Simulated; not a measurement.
# BAs: grain boundaries

Aim: for BAs, find the energy and extra width of a symmetric tilt boundary.

Method: DFT PBEsol, scalar-relativistic, plane waves, PAW.

1 further run of the same task is left out (set aside as unsound or not needed).

### 1 Starting point

It takes space group F-43m (No. 216, cubic). Conventional cell: a = 4.768 Å, b = 4.768 Å, c = 4.768 Å, α = 90.00°, β = 90.00°, γ = 90.00°. Around B (site symmetry -43m) lie 4 As at 2.06 Å. As (site symmetry -43m) has 4 B at 2.06 Å as nearest neighbours.

Structure file:

```cif
data_structure
_symmetry_space_group_name_H-M 'F-43m'
_symmetry_Int_Tables_number 216
_cell_length_a 4.7679
_cell_length_b 4.7679
_cell_length_c 4.7679
_cell_angle_alpha 90.000
_cell_angle_beta 90.000
_cell_angle_gamma 90.000
_cell_volume 108.39
loop_
_atom_site_label
_atom_site_type_symbol
_atom_site_symmetry_multiplicity
_atom_site_Wyckoff_symbol
_atom_site_fract_x
_atom_site_fract_y
_atom_site_fract_z
_atom_site_occupancy
B1 B 4 a 0.00000 0.00000 0.00000 1
As1 As 4 d 0.25000 0.25000 0.75000 1
```

This cell was relaxed beforehand with the same method: volume 13.55 Å³/atom, gap on the mesh 1.08 eV.

### 2 A bulk reference on a matched mesh

The same crystal, re-cut so that c stands normal to the (111) plane; its mesh matches that of the cells to come, so errors of the mesh cancel.

Contents of input.yaml:

```yaml
crystal:
  lattice:
    - [3.3713973116, 0.0, 0.0]
    - [-1.6856986558, 2.9197157181, 0.0]
    - [0.0, 0.0, 8.2582031335]
  atoms:
    - { symbol: B, position: [0.0, 0.0, 0.0] }
    - { symbol: As, position: [0.6666666667, 0.3333333333, 0.4166666667] }
    - { symbol: As, position: [0.3333333333, 0.6666666667, 0.0833333333] }
    - { symbol: B, position: [0.3333333333, 0.6666666667, 0.3333333333] }
    - { symbol: B, position: [0.6666666667, 0.3333333333, 0.6666666667] }
    - { symbol: As, position: [0.0, 0.0, 0.75] }
basis:
  ecutwfc: 420
kpoints:
  mp_grid: { grid: [12, 12, 4] }
hamiltonian:
  xc: pbesol
scf:
  occupations: { method: gaussian, width: 0.05 }
output:
  forces: true
  stress: true
  eigenvalues: true
```

The run is started by

```sh
$ dft run input.yaml --threads 2 --pin off --max-ram 5120MiB --backend cpu --events-out ev --progress --plain --runs-dir out
```

The log of the run, cut to the lines that bear on the results:

```text
Warning: RAYON_NUM_THREADS=2 ignored (pool sized by the plan → 2); use --threads N
[...]
Pseudopotentials: kind: paw
Pseudopotential: B, paw, valence charge 3, recommended cutoff 420 eV (normal), B.paw
Pseudopotential: As, paw, valence charge 15, recommended cutoff 420 eV (normal), As.paw
Functional definition: PBEsol
[...]
Crystal: 6 atoms, lattice volume = 81.290 Å³
Basis set: ecut = 420 eV, 1587 PW (Γ), exchange–correlation on 48×48×120 points (8 copies of the dense FFT grid, shifted against one another)
Bands: 33, of which v1, the nominal top of the filled ones, is band 27 counted from 1 (26 counted from 0)
Symmetry: 18 space group operations
Space group: F-43m (ITA 216), of the structure as read, at distance tolerance 4.3e-5 Å
k-points: 69 of 576 (time reversal used)
[...]
SCF iter   1: F=—  HF=-14897.311972 eV  |F-HF|=—  |Δ(HF+E_count)|=         —  Δρ=4.68e-3  dr2=2.45e-2  ethr=1.77e-3  ⟨swp⟩=6.1  Hψ=9139  notcnv=0
[...]
SCF iter   7: F=-14897.303371 eV  HF=-14897.303371 eV  |F-HF|=1.75e-8  |Δ(HF+E_count)|=   8.15e-8  Δρ=3.75e-6  dr2=1.41e-8  ethr=1.85e-10  ⟨swp⟩=7.1  Hψ=8703  notcnv=0
[...]
SCF converged after 7 iterations
Free energy (F): -14897.303371 eV
[...]
E sigma→0 (E₀):  -14897.303371 eV
Fermi energy:    11.688305 eV
[...]
--- Forces (eV/Å), atoms counted from 1 ---
  atom   1  B     -0.00000000    -0.00000000    -0.00003664
  atom   2  As     0.00000000    -0.00000000     0.00003579
  atom   3  As     0.00000000    -0.00000000     0.00003579
  atom   4  B      0.00000000    -0.00000000    -0.00003664
  atom   5  B      0.00000000    -0.00000000    -0.00003664
  atom   6  As    -0.00000000    -0.00000000     0.00003579
[...]
--- Stress (GPa, compression-positive) ---
        0.002443      -0.000000      -0.000000
       -0.000000       0.002443      -0.000000
       -0.000000      -0.000000      -0.002671
  P = ⅓ Tr σ = 0.0007 GPa (0.007 kbar)
--- Band table (eV; the first three rows and the last of 69) ---
[...]
```

Run time: 6.5 s. Hardware: 2 threads of Intel Xeon at 2.70GHz, shared host; peak memory 0.44 GiB.

### 3 Building the Σ3 (111) boundary, mirror between the next planes, shift [0, 0], species swapped

One grain is mirrored in the boundary plane and shifted (fractions of the plane's cell), atoms that come too close are joined, and the cell holds two boundaries. Atoms and the cell's height relax; energies count from the bulk on a matched mesh, -2482.8839 eV an atom.

The cell holds 12 As, 12 B: a = 3.371 Å, b = 3.371 Å, c = 33.033 Å, α = 90.00°, β = 90.00°, γ = 120.00°.

### 4 The relaxation run

Contents of input.yaml:

```yaml
crystal:
  lattice:
    - [3.3713973116, 0.0, 0.0]
    - [-1.6856986558, 2.9197157181, 0.0]
    - [0.0, 0.0, 33.0328125342]
  atoms:
    - { symbol: As, position: [0.6666666667, 0.3333333333, 0.0521666667] }
    - { symbol: B, position: [0.3333333333, 0.6666666667, 0.0313333333] }
    - { symbol: B, position: [0.6666666667, 0.3333333333, 0.1146666667] }
    - { symbol: As, position: [0.0, 1.0, 0.1355] }
    - { symbol: B, position: [1.0, 1.0, 0.198] }
    - { symbol: As, position: [0.6666666667, 0.3333333333, 0.3021666667] }
    - { symbol: As, position: [0.3333333333, 0.6666666667, 0.2188333333] }
    - { symbol: B, position: [0.3333333333, 0.6666666667, 0.2813333333] }
    - { symbol: B, position: [0.6666666667, 0.3333333333, 0.3646666667] }
    - { symbol: As, position: [1.0, 1.0, 0.3855] }
    - { symbol: B, position: [1.0, 1.0, 0.448] }
    - { symbol: As, position: [0.3333333333, 0.6666666667, 0.4688333333] }
    - { symbol: B, position: [0.6666666667, 0.3333333333, 0.9478333333] }
    - { symbol: As, position: [0.3333333333, 0.6666666667, 0.9686666667] }
    - { symbol: As, position: [0.6666666667, 0.3333333333, 0.8853333333] }
    - { symbol: B, position: [0.0, 1.0, 0.8645] }
    - { symbol: As, position: [1.0, 1.0, 0.802] }
    - { symbol: B, position: [0.6666666667, 0.3333333333, 0.6978333333] }
    - { symbol: B, position: [0.3333333333, 0.6666666667, 0.7811666667] }
    - { symbol: As, position: [0.3333333333, 0.6666666667, 0.7186666667] }
    - { symbol: As, position: [0.6666666667, 0.3333333333, 0.6353333333] }
    - { symbol: B, position: [1.0, 1.0, 0.6145] }
    - { symbol: As, position: [1.0, 1.0, 0.552] }
    - { symbol: B, position: [0.3333333333, 0.6666666667, 0.5311666667] }
basis:
  ecutwfc: 420
kpoints:
  mp_grid: { grid: [12, 12, 1] }
hamiltonian:
  xc: pbesol
scf:
  occupations: { method: gaussian, width: 0.05 }
output:
  forces: true
  stress: true
  eigenvalues: true
  populations: true
relax:
  adjacent_minimum: "off"
  f_tol: 0.02
  max_steps: 60
  cell: { fix: [a, b, alpha, beta, gamma], stress_tol: 0.1 }
```

The run is started by

```sh
$ dft run input.yaml --threads 2 --pin off --max-ram 5120MiB --backend cpu --events-out ev --progress --plain --runs-dir out
```

The log of the run, cut to the lines that bear on the results:

```text
Warning: RAYON_NUM_THREADS=2 ignored (pool sized by the plan → 2); use --threads N
[...]
[... 4 set-up lines as earlier in the session ...]
[...]
Crystal: 24 atoms, lattice volume = 325.159 Å³
Basis set: ecut = 420 eV, 6399 PW (Γ), exchange–correlation on 48×48×450 points (8 copies of the dense FFT grid, shifted against one another)
Bands: 132, of which v1, the nominal top of the filled ones, is band 108 counted from 1 (107 counted from 0)
Symmetry: 6 space group operations
Space group: P3m1 (ITA 156), of the structure as read, at distance tolerance 6.9e-5 Å
k-points: 19 of 144 (time reversal used)
[...]
SCF iter   1: F=—  HF=-59589.244512 eV  |F-HF|=—  |Δ(HF+E_count)|=         —  Δρ=4.72e-3  dr2=1.04e-1  ethr=1.77e-3  ⟨swp⟩=5.9  Hψ=9313  notcnv=0  defer=63
[...]
relax step   1: F+E_penalty+E_count = -59589.20847268 eV  Δ(F+E_penalty+E_count) = +0.000e0 eV  max|allowed force component| = 2.257e-1 eV/Å  Δτ_max = 0.0000 Å  P = -0.078 GPa  Ω = 325.159 Å³  fix = [a, b, alpha, beta, gamma]  reactions: a -0.340, b -0.340 GPa  (7 SCF iters, dr2 threshold [...]
relax step   4: F+E_penalty+E_count = -59589.21372415 eV  Δ(F+E_penalty+E_count) = -9.503e-5 eV  max|allowed force component| = 7.674e-4 eV/Å  Δτ_max = 0.0015 Å  P = -0.234 GPa  Ω = 325.515 Å³  energy of the carried Pulay correction = -2.129e-4 eV  fix = [a, b, alpha, beta, gamma]  [...]
relax step   5: F+E_penalty+E_count = -59589.21396855 eV  Δ(F+E_penalty+E_count) = -2.444e-4 eV  max|allowed force component| = 7.799e-4 eV/Å  Δτ_max = 0.0000 Å  P = -0.234 GPa  Ω = 325.515 Å³  fix = [a, b, alpha, beta, gamma]  reactions: a -0.350, b -0.350 GPa  stress off target by [...]
SCF converged after 7 iterations
Free energy (F): -59589.213969 eV
[...]
E sigma→0 (E₀):  -59589.213969 eV
```

(Continued in part 2 of 2.)
